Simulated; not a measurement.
# F₂H₄In₂S₂: single points with varied inputs, part 2 of 2

Gaussian basis; the settings change from run to run.

### 7 revPBE0/def2-mTZVPP

Options: atoms shaken by 0.08 Å, D3(BJ) dispersion, high accuracy, the search for lower states set to off.

in.yaml

```yaml
crystal:
  periodic: [false, false, false]
  atoms:
    - {symbol: F, position_ang: [-1.386768, 1.368384, 1.928291]}
    - {symbol: In, position_ang: [0.342617, 0.266169, 1.664053]}
    - {symbol: S, position_ang: [-0.788267, -1.564555, 0.581898]}
    - {symbol: In, position_ang: [0.435431, -0.711747, -1.573839]}
    - {symbol: F, position_ang: [-1.121007, -0.073246, -2.439799]}
    - {symbol: S, position_ang: [1.330282, 1.309989, -0.319687]}
    - {symbol: H, position_ang: [1.494831, 0.013731, 2.990103]}
    - {symbol: H, position_ang: [-1.716990, -1.107357, 0.204222]}
    - {symbol: H, position_ang: [1.579911, -1.711580, -2.319216]}
    - {symbol: H, position_ang: [0.052159, 1.913388, -0.691580]}
basis:
  gaussian: {orbitals: def2-mTZVPP}
hamiltonian: {xc: {name: revPBE0}, dispersion: d3bj}
accuracy: high
scf: {lower_state_search: off}
output: {forces: true}
```

Launch:

```
$ dft run in.yaml --threads 4 --pin off --events-out ev --progress --plain --max-ram 11315MiB
```

The log of the run (excerpt; [...] marks lines left out):

```text
Functional definition: revPBE0
  name "revPBE0"
  cite "Zhang & Yang, Phys. Rev. Lett. 80, 890 (1998) doi:10.1103/PhysRevLett.80.890"
  cite "Adamo & Barone, J. Chem. Phys. 110, 6158 (1999) doi:10.1063/1.478522"
  cite "Perdew, Burke & Ernzerhof, Phys. Rev. Lett. 77, 3865 (1996) doi:10.1103/PhysRevLett.77.3865"
[...]
4076 factors; integrals over basis functions are off by at most 2.5e-8 eV
[...]
mean field -37518.36179873 eV, -1378.7743652442 hartree, gradient 2.4e-8 eV, S^2 0.000000; 0 other end points of the search recorded, 0 dependent functions left out
[...]
reference -37518.36180588 eV, -1378.7743655070 hartree; 48, 48 occupied and 146, 146 virtual orbitals, 4076 factors
Total energy: -37519.03235586 eV, -1378.7990077643 hartree
Atom 0 at    -1.386768     1.368384     1.928291 Å, force     1.017578    -0.472241    -0.166479 eV/Å
Atom 1 at     0.342617     0.266169     1.664053 Å, force    -0.581193     1.228765     2.505869 eV/Å
Atom 2 at    -0.788267    -1.564555     0.581898 Å, force    10.472671    -6.769168     3.484373 eV/Å
Atom 3 at     0.435431    -0.711747    -1.573839 Å, force     1.553923    -1.190366     0.507329 eV/Å
Atom 4 at    -1.121007    -0.073246    -2.439799 Å, force    -1.637060     0.805812    -0.851436 eV/Å
Atom 5 at     1.330282     1.309989    -0.319687 Å, force    -1.508244     1.533552    -1.427511 eV/Å
Atom 6 at     1.494831     0.013731     2.990103 Å, force    -0.528473     0.035565    -0.641322 eV/Å
Atom 7 at    -1.716990    -1.107357     0.204222 Å, force   -10.776004     5.645932    -4.103040 eV/Å
Atom 8 at     1.579911    -1.711580    -2.319216 Å, force     0.111319    -0.086588     0.027564 eV/Å
Atom 9 at     0.052159     1.913388    -0.691580 Å, force     1.875483    -0.731263     0.664654 eV/Å
Dipole moment:     0.735295    -0.387422    -0.167781 e Å
Checks for a lower state left out: stability, starts, cluster_reference, orbital_swaps, neighbouring_geometries, increment
```

Wall time 19 s (4 threads of Arm Neoverse V1, shared host); peak memory 1.2 GiB.

Largest force 12.948 eV/Å, dipole 4.07 D.

### 8 BHLYP/def2-TZVPP

Set apart from the defaults: density fitting with def2-universal-jkfit, D4 dispersion.

in.yaml

```yaml
crystal:
  periodic: [false, false, false]
  atoms:
    - {symbol: F, position_ang: [-1.270514, 1.448143, 1.907096]}
    - {symbol: In, position_ang: [0.335162, 0.340932, 1.754586]}
    - {symbol: S, position_ang: [-0.708898, -1.667367, 0.538513]}
    - {symbol: In, position_ang: [0.390128, -0.770152, -1.603760]}
    - {symbol: F, position_ang: [-1.199495, 0.012020, -2.433626]}
    - {symbol: S, position_ang: [1.270196, 1.335113, -0.422452]}
    - {symbol: H, position_ang: [1.448942, 0.001412, 2.987928]}
    - {symbol: H, position_ang: [-1.815795, -0.942999, 0.280764]}
    - {symbol: H, position_ang: [1.536530, -1.767052, -2.357990]}
    - {symbol: H, position_ang: [0.097044, 1.958950, -0.648059]}
basis:
  gaussian: {orbitals: def2-TZVPP, fitting: {mean_field: def2-universal-jkfit}}
hamiltonian: {xc: {name: BHLYP}, dispersion: d4}
output: {forces: true}
```

The command is unchanged.

The log of the run (excerpt; [...] marks lines left out):

```text
Functional definition: BHLYP
  name "BHLYP"
  cite "Becke, J. Chem. Phys. 98, 1372 (1993) doi:10.1063/1.464304"
  cite "Becke, Phys. Rev. A 38, 3098 (1988) doi:10.1103/PhysRevA.38.3098"
  cite "Lee, Yang & Parr, Phys. Rev. B 37, 785 (1988) doi:10.1103/PhysRevB.37.785"
[...]
918 factors; integrals over basis functions are off by at most 1.6e0 eV
[...]
mean field -37518.57295115 eV, -1378.7821249525 hartree, gradient 5.7e-5 eV, S^2 0.000000; 0 other end points of the search recorded, 0 dependent functions left out
[...]
reference -37518.57317940 eV, -1378.7821333408 hartree; 48, 48 occupied and 254, 254 virtual orbitals, 918 factors
Total energy: -37519.14542162 eV, -1378.8031628544 hartree
Atom 0 at    -1.270514     1.448143     1.907096 Å, force     0.163136    -0.110995    -0.010823 eV/Å
Atom 1 at     0.335162     0.340932     1.754586 Å, force    -0.079712     0.093313     0.127368 eV/Å
Atom 2 at    -0.708898    -1.667367     0.538513 Å, force    -0.265859     0.215129    -0.075603 eV/Å
Atom 3 at     0.390128    -0.770152    -1.603760 Å, force    -0.075039    -0.001804    -0.160167 eV/Å
Atom 4 at    -1.199495     0.012020    -2.433626 Å, force     0.161646    -0.081054     0.079661 eV/Å
Atom 5 at     1.270196     1.335113    -0.422452 Å, force    -0.320769     0.131781    -0.048754 eV/Å
Atom 6 at     1.448942     0.001412     2.987928 Å, force    -0.046498     0.019583    -0.034834 eV/Å
Atom 7 at    -1.815795    -0.942999     0.280764 Å, force     0.218875    -0.206180     0.071741 eV/Å
Atom 8 at     1.536530    -1.767052    -2.357990 Å, force    -0.047388     0.035906     0.014949 eV/Å
Atom 9 at     0.097044     1.958950    -0.648059 Å, force     0.291607    -0.095679     0.036462 eV/Å
Dipole moment:     0.710807    -0.420306     0.150679 e Å
```

Run time: 8 s. Hardware: 4 threads of Arm Neoverse V1, shared host; peak memory 0.72 GiB.

Largest force 0.350 eV/Å, dipole 4.03 D.

### 9 r2SCAN50/def2-TZVP

Set apart from the defaults: coordinates scaled by 1.12, a grid of angular degree 11, a point charge of 2.00 e beside it, D3(BJ) dispersion, high accuracy, the search for lower states set to light.

in.yaml

```yaml
crystal:
  periodic: [false, false, false]
  atoms:
    - {symbol: F, position_ang: [-1.422976, 1.621920, 2.135947]}
    - {symbol: In, position_ang: [0.375381, 0.381844, 1.965137]}
    - {symbol: S, position_ang: [-0.793965, -1.867451, 0.603134]}
    - {symbol: In, position_ang: [0.436943, -0.862570, -1.796211]}
    - {symbol: F, position_ang: [-1.343434, 0.013463, -2.725661]}
    - {symbol: S, position_ang: [1.422620, 1.495327, -0.473147]}
    - {symbol: H, position_ang: [1.622815, 0.001582, 3.346480]}
    - {symbol: H, position_ang: [-2.033690, -1.056159, 0.314455]}
    - {symbol: H, position_ang: [1.720914, -1.979098, -2.640949]}
    - {symbol: H, position_ang: [0.108689, 2.194024, -0.725826]}
basis:
  gaussian: {orbitals: def2-TZVP, final_grid: {core_spheres: 5, valence_spheres: 4, degree: 11}, point_charges: [{charge: 2.00, position_ang: [5.669, -0.393, 0.182]}]}
hamiltonian: {xc: {name: r2SCAN50}, dispersion: d3bj}
accuracy: high
scf: {lower_state_search: light}
output: {forces: true}
```

Launched as before.

The log of the run (excerpt; [...] marks lines left out):

```text
Warning: the engine holds no damping parameters fitted to this dispersion correction and functional, so the run takes those fitted to r2scan50 beside the three-body term, which d3bj leaves out (hamiltonian.dispersion, under Limitations)
Functional definition: r2SCAN50
  name "r2SCAN50"
  cite "Bursch, Neugebauer, Ehlert & Grimme, J. Chem. Phys. 156, 134105 (2022) doi:10.1063/5.0086040"
  cite "Furness, Kaplan, Ning, Perdew & Sun, J. Phys. Chem. Lett. 11, 8208 (2020) doi:10.1021/acs.jpclett.0c02405"
  cite "Furness, Kaplan, Ning, Perdew & Sun, J. Phys. Chem. Lett. 11, 9248 (2020) doi:10.1021/acs.jpclett.0c03077"
  parent r2scan
[...]
4842 factors; integrals over basis functions are off by at most 3.7e-8 eV
[...]
mean field -37516.13190498 eV, -1378.6924181604 hartree, gradient 7.9e-8 eV, S^2 0.000000; 0 other end points of the search recorded, 0 dependent functions left out
[...]
reference -37516.13190627 eV, -1378.6924182080 hartree; 48, 48 occupied and 212, 212 virtual orbitals, 4842 factors
Total energy: -37516.26125232 eV, -1378.6971715875 hartree
Atom 0 at    -1.422976     1.621920     2.135947 Å, force     3.157823    -2.080876    -0.388903 eV/Å
Atom 1 at     0.375381     0.381844     1.965137 Å, force    -2.475580     0.925776     0.089236 eV/Å
Atom 2 at    -0.793965    -1.867451     0.603134 Å, force    -1.017059     3.417662    -1.152178 eV/Å
Atom 3 at     0.436943    -0.862570    -1.796211 Å, force    -2.475340     0.675974    -0.679208 eV/Å
Atom 4 at    -1.343434     0.013463    -2.725661 Å, force     3.127033    -1.409770     1.642783 eV/Å
Atom 5 at     1.422620     1.495327    -0.473147 Å, force    -3.163994    -0.339364     0.055753 eV/Å
Atom 6 at     1.622815     0.001582     3.346480 Å, force    -1.121914     0.395980    -1.588053 eV/Å
Atom 7 at    -2.033690    -1.056159     0.314455 Å, force     2.535585    -1.594522     0.568487 eV/Å
Atom 8 at     1.720914    -1.979098    -2.640949 Å, force    -1.156946     1.251432     1.002522 eV/Å
Atom 9 at     0.108689     2.194024    -0.725826 Å, force     2.659308    -1.383997     0.499175 eV/Å
Dipole moment:     0.137796    -0.643619     0.224696 e Å
```

It took 28 s on 4 threads of Arm Neoverse V1, shared host; peak memory 2.2 GiB.

Largest force 3.803 eV/Å, dipole 3.34 D.

### 10 The runs in one table

```csv
level,charge,multiplicity,geometry,functions,energy (eV),time
wB97/ANO-RCC-VTZP,0,1,relaxed,320,-347327.903,67 s
LC-wPBE/def2-mTZVP,0,1,relaxed,166,-37516.795,3.5 s
HSE06/def2-mTZVPP,0,1,relaxed,194,-37511.378,4.8 s
MP2/def2-mTZVP,-1,2,shaken,166,-37437.191,2.3 min
r2SCANh/def2-TZVPP,0,1,relaxed,302,-37524.474,19 s
revPBE0/def2-mTZVPP,0,1,shaken,194,-37519.032,19 s
BHLYP/def2-TZVPP,0,1,relaxed,302,-37519.145,8 s
r2SCAN50/def2-TZVP,0,1,"scaled, point charge",260,-37516.261,28 s
```

### 11 Summary of results

The summary covers parts 1 to 2.

| quantity | value |
| --- | --- |
| runs | 8 |
| quickest | LC-wPBE/def2-mTZVP, 3.5 s |
| slowest | MP2/def2-mTZVP, 2.3 min |
| spread of total energies, same state and geometry | 309816.5 eV |
| dipole, same state and geometry | 3.73 to 4.06 D |

In words: Run time spans a factor of 39, from LC-wPBE/def2-mTZVP to MP2/def2-mTZVP. The jobs differ in tasks and options as well as level. Total energies at one charge and spin differ by 309817 eV between levels, so only differences within one level mean anything. Some of these runs are scalar-relativistic and others not, which shifts the totals of all-electron atoms past neon by eV; core potentials, where a basis has them, take the core out of the total altogether. At the PBE0-D4/def2-TZVP geometry and in the same state, runs without warnings or point charges leave forces up to 0.35 eV/Å (BHLYP/def2-TZVPP), against 12.9 eV/Å where the atoms were moved. At that geometry and state the dipole changes by 9 % between the lowest and highest value.
